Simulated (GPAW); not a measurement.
# Cu2O (Cuprite) (Pn-3m) in GPAW: a series of runs

Runs on Cu2O (Cuprite). Level: PBE+U. Tasks: optical spectrum, energy-loss spectrum, eps q.

Program: GPAW 26.7.0. These are calculated values, not measurements. Logs are shortened: lines on timing, memory, paths and dates and some standing lists are left out, and cuts for length are marked. The log counts tension as positive stress, the text compression.

### 1 The undisturbed crystal

The structure is cubic, space group Pn-3m (No. 224). The conventional cell has a = 4.260 Å, b = 4.260 Å, c = 4.260 Å, α = 90.00°, β = 90.00°, γ = 90.00°. Cu (site symmetry -3m) has 2 O at 1.84 Å as nearest neighbours. O (site symmetry -43m) is surrounded by 4 Cu at 1.84 Å.

### 2 Optical spectrum, PBE+U (cell strained at random at fixed volume)

run.py

```python
from ase.dft.bandgap import bandgap
from ase.io import read, write
from gpaw import GPAW, PW
from gpaw.response.df import DielectricFunction

atoms = read('Cu2O.cif')

calc = GPAW(mode=PW(650),
            xc='PBE',
            kpts={'size': (4, 4, 4), 'gamma': True},
            occupations={'name': 'fermi-dirac', 'width': 0.001},
            setups={'Cu': ':d,6.0'},
            nbands=51,
            convergence={'density': 1e-06},
            maxiter=150,
            txt='gpaw.txt')
atoms.calc = calc
energy = atoms.get_potential_energy()
calc.write('gs.gpw')
write('result.traj', atoms)
print(f'Energy: {energy:.6f} eV')
print('Fermi level:', round(calc.get_fermi_level(), 4), 'eV')
print(f'Gap: {bandgap(calc)[0]:.4f} eV, direct: {bandgap(calc, direct=True)[0]:.4f} eV')

dense = calc.fixed_density(kpts={'size': (3, 3, 3), 'gamma': True},
                           nbands=130, convergence={'bands': 124},
                           update_fermi_level=True, txt='dense.txt')
dense.write('dense.gpw', mode='all')

df = DielectricFunction('dense.gpw', frequencies={'type': 'nonlinear', 'domega0': 0.05, 'omega2': 10},
                        eta=0.2, ecut=40, nbands=124, intraband=False, txt='df.txt')
for direction in ['x', 'y', 'z']:
    df.get_dielectric_function(xc='LR0.2', direction=direction, filename=f'df_{direction}.csv')
    e0, e = df.get_macroscopic_dielectric_constant(xc='LR0.2', direction=direction)
    print(f'{direction}: static eps {e0:.4f} without, {e:.4f} with local fields')
```

Cu2O.cif

```cif
data_Cu2O
_cell_length_a 4.26884382
_cell_length_b 4.23152180
_cell_length_c 4.28268181
_cell_angle_alpha 88.11468165
_cell_angle_beta 89.45464811
_cell_angle_gamma 89.21395678
_space_group_name_H-M_alt 'P1'
_space_group_name_Hall 'P 1'
_space_group_IT_number 1
loop_
_space_group_symop_operation_xyz
'x,y,z'
loop_
_atom_site_label
_atom_site_type_symbol
_atom_site_symmetry_multiplicity
_atom_site_Wyckoff_symbol
_atom_site_fract_x
_atom_site_fract_y
_atom_site_fract_z
_atom_site_occupancy
Cu1 Cu 1 a 0.7500000000 0.2500000000 0.7500000000 1
Cu2 Cu 1 a 0.7500000000 0.7500000000 0.2500000000 1
Cu3 Cu 1 a 0.2500000000 0.7500000000 0.7500000000 1
Cu4 Cu 1 a 0.2500000000 0.2500000000 0.2500000000 1
O1 O 1 a 0.5000000000 0.5000000000 0.5000000000 1
O2 O 1 a 0.0000000000 0.0000000000 0.0000000000 1
```

Potentials or basis: GPAW PAW data sets (gpaw-data 1.2.1), pw.

Launch:

```console
$ OMP_NUM_THREADS=1 python run.py
```

gpaw.txt:

```text
__  _  _
 | _ |_)|_||  |
 |__||  | ||/\| - 26.7.0

Input parameters:
  mode=PW(ecut=650.0),
  convergence={'density': 1e-06},
  kpts=MonkhorstPack(size=(4, 4, 4), gamma=True),
  maxiter=150,
  nbands=51,
  occupations=Occupations(name='fermi-dirac', width=0.001),
  setups={'Cu': ':d,6.0'},
  xc=XC(name='PBE')

Diagonalizing LCAO Hamiltonian
Converting LCAO to pw mode

            Cu
                Cu
              O  Cu
          Cu

       O

Atoms  # Å, Bohr magnetons
|   | symbol |        x |        y |        z |    initial magnetic moments |
|---|--------|----------|----------|----------|-----------------------------|
| 0 |     Cu | 3.246718 | 1.163044 | 3.210141 | ( 0.0000,  0.0000,  0.0000) |
| 1 |     Cu | 3.255362 | 3.208430 | 1.070047 | ( 0.0000,  0.0000,  0.0000) |
| 2 |     Cu | 1.141321 | 3.278605 | 3.210141 | ( 0.0000,  0.0000,  0.0000) |
| 3 |     Cu | 1.091914 | 1.092868 | 1.070047 | ( 0.0000,  0.0000,  0.0000) |
| 4 |      O | 2.183829 | 2.185737 | 2.140094 | ( 0.0000,  0.0000,  0.0000) |
| 5 |      O | 0.000000 | 0.000000 | 0.000000 | ( 0.0000,  0.0000,  0.0000) |

Unit cell  # Å
| periodic |        x |        y |        z |  lengths |    angles |
|----------|----------|----------|----------|----------|-----------|
|      yes | 4.268844 | 0.000000 | 0.000000 | 4.268844 | 88.114682 |
|      yes | 0.058051 | 4.231124 | 0.000000 | 4.231522 | 89.454648 |
|      yes | 0.040763 | 0.140350 | 4.280187 | 4.282682 | 89.213957 |

Number of symmetries: 1
Symmetry operations  # r_c * U_cc + t_c -> r_c
|   | kind |            matrix            |
|---|------|------------------------------|
| 0 |  E   |  1, 0, 0,  0, 1, 0,  0, 0, 1 |

BZ-sampling:
  Number of BZ points: 64
  Number of IBZ points: 36

  Monkhorst-Pack size: [4, 4, 4]
  Monkhorst-Pack shift: [0.125, 0.125, 0.125]

K-points  # in reciprocal-cell coordinates
|     |                                coordinates |     weight |
|-----|--------------------------------------------|------------|
|   0 | (  0.00000000,   0.00000000,   0.00000000) | 0.01562500 |
|   1 | (  0.00000000,   0.00000000,   0.25000000) | 0.03125000 |
|   2 | (  0.00000000,   0.00000000,   0.50000000) | 0.01562500 |
|   3 | (  0.00000000,   0.25000000,  -0.25000000) | 0.03125000 |
|   4 | (  0.00000000,   0.25000000,   0.00000000) | 0.03125000 |
|   5 | (  0.00000000,   0.25000000,   0.25000000) | 0.03125000 |
|   6 | (  0.00000000,   0.25000000,   0.50000000) | 0.03125000 |
|   7 | (  0.00000000,   0.50000000,   0.00000000) | 0.01562500 |
|   8 | (  0.00000000,   0.50000000,   0.25000000) | 0.03125000 |
|   9 | (  0.00000000,   0.50000000,   0.50000000) | 0.01562500 |
| ... |                                            |            |
|  35 | (  0.50000000,   0.50000000,   0.50000000) | 0.01562500 |

Plane wave coefficients: 2930
Cutoff: 650.0 eV

Spin-components: 1 (collinear spins)
Bands:           51
Projectors:      34
Spin-degeneracy: 2
Datatype:        complex128

Density:
  Valence electrons: 56.0
  Components: 1
  Grid points: [27 25 27]
  Charge: 0.0  # |e|

Potential:
  Grid points: [27 25 27]

species:
  Cu:
    name:    Copper
    Z:       29.0
    valence: 11
    core:    18
    charge:  0.0  # [|e|]
    Hubbard: {U: 6.0,  # eV
              l: 2,
              scale: True}
    compensation charges:
      type: gauss
      rc: 0.33  # [Å]
      lmax: 2
    cutoffs:
      filter: 2.06  # [Å]
      core: 2.43  # [Å]
    projectors
    | kind |    occ | energy [eV] | rcut [Å] |
    |------|--------|-------------|----------|
    |   4s |  1.000 |      -4.609 |    1.164 |
    |   4p |  0.000 |      -0.698 |    1.164 |
    |   3d | 10.000 |      -5.039 |    1.058 |
    |    s |        |      22.603 |    1.164 |
    |    p |        |      26.513 |    1.164 |
    |    d |        |      22.172 |    1.058 |

    Using partial waves for Cu as LCAO basis

  O:
    name:    Oxygen
    Z:       8.0
    valence: 6
    core:    2
    charge:  0.0  # [|e|]
    compensation charges:
      type: gauss
      rc: 0.21  # [Å]
      lmax: 2
    cutoffs:
      filter: 1.17  # [Å]
      core: 0.83  # [Å]
    projectors
    | kind |    occ | energy [eV] | rcut [Å] |
    |------|--------|-------------|----------|
    |   2s |  2.000 |     -23.961 |    0.688 |
    |   2p |  4.000 |      -9.029 |    0.598 |
    |    s |        |       3.251 |    0.688 |
    |    p |        |      18.182 |    0.598 |
    |    d |        |       0.000 |    0.619 |

    Using partial waves for O as LCAO basis

Reference energy: -184167.511967  # eV

eigensolver:
  PPCG
  Converge bands: occupied
  niter=2

density mixing:
  MSR1-Mixer
  Pratt-step length: 0.05
  Maximum mixing coefficient: 0.75
  Old densities: 10
  SVD Regularization: 0.005
  Good broyden scale: 1.0
  Trust region scale: 1.0
  Backstep threshold: 4.0
  History deletion threshold: 6.0
  Fourier metric: weight=20.0, sigma=0.015

occupation numbers:
  Fermi-Dirac:
    width: 0.0010  # eV

poisson solver:
  ecut: 5200.0  # eV

xc functional:
  name: PBE with 2 nearest neighbor stencil

convergence criteria:
- Maximum integral of absolute [dens]ity change: 1e-06 electrons / valence electron
- Maximum [total energy] change in last 3 cyles: 0.0005 eV / valence electron
- Maximum integral of absolute [eigenst]ate change: 4e-08 eV^2 / valence electron
maximum number of iterations: 150

SCF iterations
|iter     | |      energy | eigst |  dens |
|---------|-|-------------|-------|-------|
|iter:   1| |  -28.371063 | +0.09 |       |
|iter:   2| |  -27.590134 | -1.83 | -1.22 |
|iter:   3| |  -25.877470 | -1.07 | -1.28 |
|iter:   4| |  -25.890576 | -2.98 | -1.81 |
|iter:   5| |  -25.924340 | -3.27 | -2.03 |
|iter:   6| |  -25.919587 | -3.65 | -2.36 |
|iter:   7| |  -25.920053c| -5.01 | -2.93 |
|iter:   8| |  -25.920107c| -5.47 | -3.24 |
|iter:   9| |  -25.920130c| -5.83 | -3.50 |
|iter:  10| |  -25.920130c| -7.02 | -4.09 |
|iter:  11| |  -25.920130c| -8.33c| -4.57 |
|iter:  12| |  -25.920131c| -8.11c| -4.81 |
|iter:  13| |  -25.920131c| -8.28c| -5.60 |
|iter:  14| |  -25.920131c| -8.86c| -5.77 |
|iter:  15| |  -25.920131c| -9.90c| -6.11c|

Converged in 15 steps
Energy contributions relative to reference atoms: (reference = -184167.511967)

Energy contributions:
  Kinetic:          93.920400
  Coulomb:         -89.075700
  Zero:              0.176042
  External:          0.000000
  Xc:              -30.940872
  Entropy:          -0.000000
  Spinorbit:         0.000000
  ----------------------------
  Free energy:     -25.920131
  Extrapolated:    -25.920131

dipole moment: (-12.242038, -12.258295, -12.001538)  # |e|*Ang

Fermi level: 4.665
Eigenvalues  # (at kpt = [0.000, 0.000, 0.000])
| band index |      eig [eV] | occ [0-2] |
|------------|---------------|-----------|
|          0 |       -14.824 |     2.000 |
|        ... |               |           |
|         20 |         1.839 |     2.000 |
|         21 |         1.845 |     2.000 |
|         22 |         2.015 |     2.000 |
|         23 |         2.067 |     2.000 |
|         24 |         2.105 |     2.000 |
|         25 |         4.539 |     2.000 |
[... 8 lines left out ...]
|         34 |        14.555 |     0.000 |
|         35 |        14.751 |     0.000 |
|        ... |               |           |
|         50 |        28.057 |     0.000 |

Gap: 0.828 eV
Transition (v -> c):
  (s=0, k=0, n=27, [0.00, 0.00, 0.00]) -> (s=0, k=0, n=28, [0.00, 0.00, 0.00])
No difference between direct/indirect transitions
# Writing to gs.gpw (mode='')
```

Run time: 12 min. Hardware: 1 thread of Arm Neoverse N1, shared host; peak memory 0.58 GiB.

What came out:

* Free energy: -25.9201 eV
* Band gap on the k mesh: 0.83 eV, direct

Dielectric function (mean over the directions given):
| energy (eV) | real part | imaginary part |
| --- | --- | --- |
| 0.25 | 7.88 | 0.07 |
| 0.88 | 8.41 | 0.31 |
| 1.54 | 10.35 | 1.33 |
| 2.18 | 5.25 | 8.58 |
| 2.79 | 7.93 | 2.65 |
| 3.43 | 9.28 | 10.83 |
| 4.16 | 2.05 | 6.06 |
| 4.79 | -0.12 | 10.29 |
| 5.38 | -1.13 | 4.42 |
| 6.07 | -0.86 | 2.79 |
| 6.63 | 0.00 | 2.36 |
| 7.29 | 0.59 | 2.59 |
| 8.07 | 0.24 | 2.35 |
| 8.71 | 0.00 | 2.38 |
| 9.27 | -0.10 | 1.37 |
| 9.96 | 0.72 | 2.00 |
| 10.57 | 0.16 | 1.81 |
| 11.20 | -0.19 | 1.35 |
| 11.96 | 0.10 | 0.86 |
| 12.53 | 0.51 | 0.60 |
| 13.24 | 0.69 | 1.18 |
| 13.85 | 0.41 | 1.10 |
| 14.48 | 0.40 | 0.68 |
| 15.13 | 0.54 | 0.75 |
| 15.94 | 0.61 | 0.74 |
| 16.64 | 0.78 | 0.67 |
| 17.36 | 0.93 | 0.85 |
| 18.12 | 0.60 | 0.80 |
| 18.90 | 0.52 | 0.77 |
| 19.87 | 0.57 | 0.60 |


### 3 Energy-loss spectrum, PBE+U (cell strained at random at fixed volume)

run.py

```python
import numpy as np
from ase.dft.bandgap import bandgap
from ase.io import read, write
from gpaw import GPAW, PW
from gpaw.response.df import DielectricFunction

atoms = read('Cu2O.cif')

calc = GPAW(mode=PW(650),
            xc='PBE',
            kpts={'size': (4, 4, 4), 'gamma': True},
            occupations={'name': 'fermi-dirac', 'width': 0.05},
            setups={'Cu': ':d,6.0'},
            nbands=51,
            convergence={'density': 1e-06},
            maxiter=100,
            txt='gpaw.txt')
atoms.calc = calc
energy = atoms.get_potential_energy()
calc.write('gs.gpw')
write('result.traj', atoms)
print(f'Energy: {energy:.6f} eV')
print('Fermi level:', round(calc.get_fermi_level(), 4), 'eV')
print(f'Gap: {bandgap(calc)[0]:.4f} eV, direct: {bandgap(calc, direct=True)[0]:.4f} eV')

dense = calc.fixed_density(kpts={'size': (3, 3, 3), 'gamma': True},
                           nbands=154, convergence={'bands': 148},
                           update_fermi_level=True, txt='dense.txt')
dense.write('dense.gpw', mode='all')

df = DielectricFunction('dense.gpw', frequencies={'type': 'nonlinear', 'domega0': 0.1, 'omega2': 10},
                        eta=0.1, ecut=80, nbands=148, txt='df.txt')
for i, q_c in enumerate([[0.3333333333, 0.0, 0.0], [0.6666666667, 0.0, 0.0]]):
    eels0, eels = df.get_eels_spectrum(xc='RPA', q_c=q_c, filename=f'eels_{i}.csv')
    q = np.linalg.norm(2 * np.pi * np.array(q_c) @ atoms.cell.reciprocal())
    w = df.get_frequencies()
    print(f'|q| = {q:.4f} 1/A: loss peak at {w[eels[w < 45].argmax()]:.3f} eV (below 45 eV)')
```

Cu2O.cif is that of step 2.

Potentials or basis: GPAW PAW data sets (gpaw-data 1.2.1), pw.

Launch:

```console
$ OMP_NUM_THREADS=1 python run.py
```

gpaw.txt:

```text
__  _  _
 | _ |_)|_||  |
 |__||  | ||/\| - 26.7.0

Input parameters:
  mode=PW(ecut=650.0),
  convergence={'density': 1e-06},
  kpts=MonkhorstPack(size=(4, 4, 4), gamma=True),
  maxiter=100,
  nbands=51,
  occupations=Occupations(name='fermi-dirac', width=0.05),
  setups={'Cu': ':d,6.0'},
  xc=XC(name='PBE')

Diagonalizing LCAO Hamiltonian
Converting LCAO to pw mode

            Cu
                Cu
              O  Cu
          Cu

       O

Atoms  # Å, Bohr magnetons
|   | symbol |        x |        y |        z |    initial magnetic moments |
|---|--------|----------|----------|----------|-----------------------------|
| 0 |     Cu | 3.246718 | 1.163044 | 3.210141 | ( 0.0000,  0.0000,  0.0000) |
| 1 |     Cu | 3.255362 | 3.208430 | 1.070047 | ( 0.0000,  0.0000,  0.0000) |
| 2 |     Cu | 1.141321 | 3.278605 | 3.210141 | ( 0.0000,  0.0000,  0.0000) |
| 3 |     Cu | 1.091914 | 1.092868 | 1.070047 | ( 0.0000,  0.0000,  0.0000) |
| 4 |      O | 2.183829 | 2.185737 | 2.140094 | ( 0.0000,  0.0000,  0.0000) |
| 5 |      O | 0.000000 | 0.000000 | 0.000000 | ( 0.0000,  0.0000,  0.0000) |

Unit cell  # Å
| periodic |        x |        y |        z |  lengths |    angles |
|----------|----------|----------|----------|----------|-----------|
|      yes | 4.268844 | 0.000000 | 0.000000 | 4.268844 | 88.114682 |
|      yes | 0.058051 | 4.231124 | 0.000000 | 4.231522 | 89.454648 |
|      yes | 0.040763 | 0.140350 | 4.280187 | 4.282682 | 89.213957 |

Number of symmetries: 1
Symmetry operations  # r_c * U_cc + t_c -> r_c
[... 119 lines left out ...]
    width: 0.0500  # eV

poisson solver:
  ecut: 5200.0  # eV

xc functional:
  name: PBE with 2 nearest neighbor stencil

convergence criteria:
- Maximum integral of absolute [dens]ity change: 1e-06 electrons / valence electron
- Maximum [total energy] change in last 3 cyles: 0.0005 eV / valence electron
- Maximum integral of absolute [eigenst]ate change: 4e-08 eV^2 / valence electron
maximum number of iterations: 100

SCF iterations
|iter     | |      energy | eigst |  dens |
|---------|-|-------------|-------|-------|
|iter:   1| |  -28.371051 | +0.09 |       |
|iter:   2| |  -27.590121 | -1.83 | -1.22 |
|iter:   3| |  -25.877454 | -1.07 | -1.28 |
|iter:   4| |  -25.890565 | -2.98 | -1.81 |
|iter:   5| |  -25.924334 | -3.27 | -2.03 |
|iter:   6| |  -25.919581 | -3.65 | -2.36 |
|iter:   7| |  -25.920047c| -5.01 | -2.93 |
|iter:   8| |  -25.920102c| -5.47 | -3.24 |
|iter:   9| |  -25.920125c| -5.83 | -3.50 |
|iter:  10| |  -25.920124c| -7.02 | -4.09 |
|iter:  11| |  -25.920125c| -8.33c| -4.57 |
|iter:  12| |  -25.920125c| -8.11c| -4.81 |
|iter:  13| |  -25.920125c| -8.28c| -5.60 |
|iter:  14| |  -25.920125c| -8.86c| -5.77 |
|iter:  15| |  -25.920125c| -9.90c| -6.11c|

Converged in 15 steps
Energy contributions relative to reference atoms: (reference = -184167.511967)

Energy contributions:
  Kinetic:          93.920507
  Coulomb:         -89.075804
  Zero:              0.176041
  External:          0.000000
  Xc:              -30.940863
  Entropy:          -0.000014
  Spinorbit:         0.000000
  ----------------------------
  Free energy:     -25.920132
  Extrapolated:    -25.920125

dipole moment: (-12.242039, -12.258295, -12.001539)  # |e|*Ang

Fermi level: 5.020
Eigenvalues  # (at kpt = [0.000, 0.000, 0.000])
| band index |      eig [eV] | occ [0-2] |
|------------|---------------|-----------|
|          0 |       -14.824 |     2.000 |
|        ... |               |           |
|         20 |         1.839 |     2.000 |
|         21 |         1.845 |     2.000 |
|         22 |         2.015 |     2.000 |
|         23 |         2.067 |     2.000 |
|         24 |         2.105 |     2.000 |
|         25 |         4.539 |     2.000 |
[... 8 lines left out ...]
|         34 |        14.555 |     0.000 |
|         35 |        14.751 |     0.000 |
|        ... |               |           |
|         50 |        28.057 |     0.000 |

Gap: 0.828 eV
Transition (v -> c):
  (s=0, k=0, n=27, [0.00, 0.00, 0.00]) -> (s=0, k=0, n=28, [0.00, 0.00, 0.00])
No difference between direct/indirect transitions
# Writing to gs.gpw (mode='')
```

df.txt:

```text
NonLinearFrequencyDescriptor(from 0.000 to 93.791 eV, 193 points)
NonLinearFrequencyDescriptor(from 0.000 to 93.791 eV, 193 points)

Calculating chi0 body with:
    Ground state adapter containing:
    Number of spins: 1
    Number of kpoints: 27
    Number of irreducible kpoints: 14
    Number of completely occupied states: 25
    Number of partially occupied states: 29

    Linear response parametrization:
    q_c: [0.3333333333, 0.0, 0.0]
    Number of frequency points: 193
    Planewave cutoff: 80.0
    Number of bands: 148
    Number of planewaves: 124
    Broadening (eta): 0.1

Integrating chi0 body.

Symmetries of q_c:
    Direct symmetries (Uq -> q): 1
    Indirect symmetries (TUq -> q): 0
In total 1 allowed symmetries.

Integral kind: spectral function

Finished calculating chi0

Calculating chi0 body with:
    Ground state adapter containing:
    Number of spins: 1
    Number of kpoints: 27
    Number of irreducible kpoints: 14
    Number of completely occupied states: 25
    Number of partially occupied states: 29

    Linear response parametrization:
    q_c: [0.6666666667, 0.0, 0.0]
    Number of frequency points: 193
    Planewave cutoff: 80.0
    Number of bands: 148
    Number of planewaves: 124
    Broadening (eta): 0.1

Integrating chi0 body.

Symmetries of q_c:
    Direct symmetries (Uq -> q): 1
    Indirect symmetries (TUq -> q): 0
In total 1 allowed symmetries.

Integral kind: spectral function

Finished calculating chi0
```

Run time: 15 min. Hardware: 1 thread of Arm Neoverse N1, shared host; peak memory 0.68 GiB.

Results:

```
Free energy            : -25.9201 eV
Band gap on the k mesh : 0.83 eV, direct
```


(Continued in part 2 of 2.)
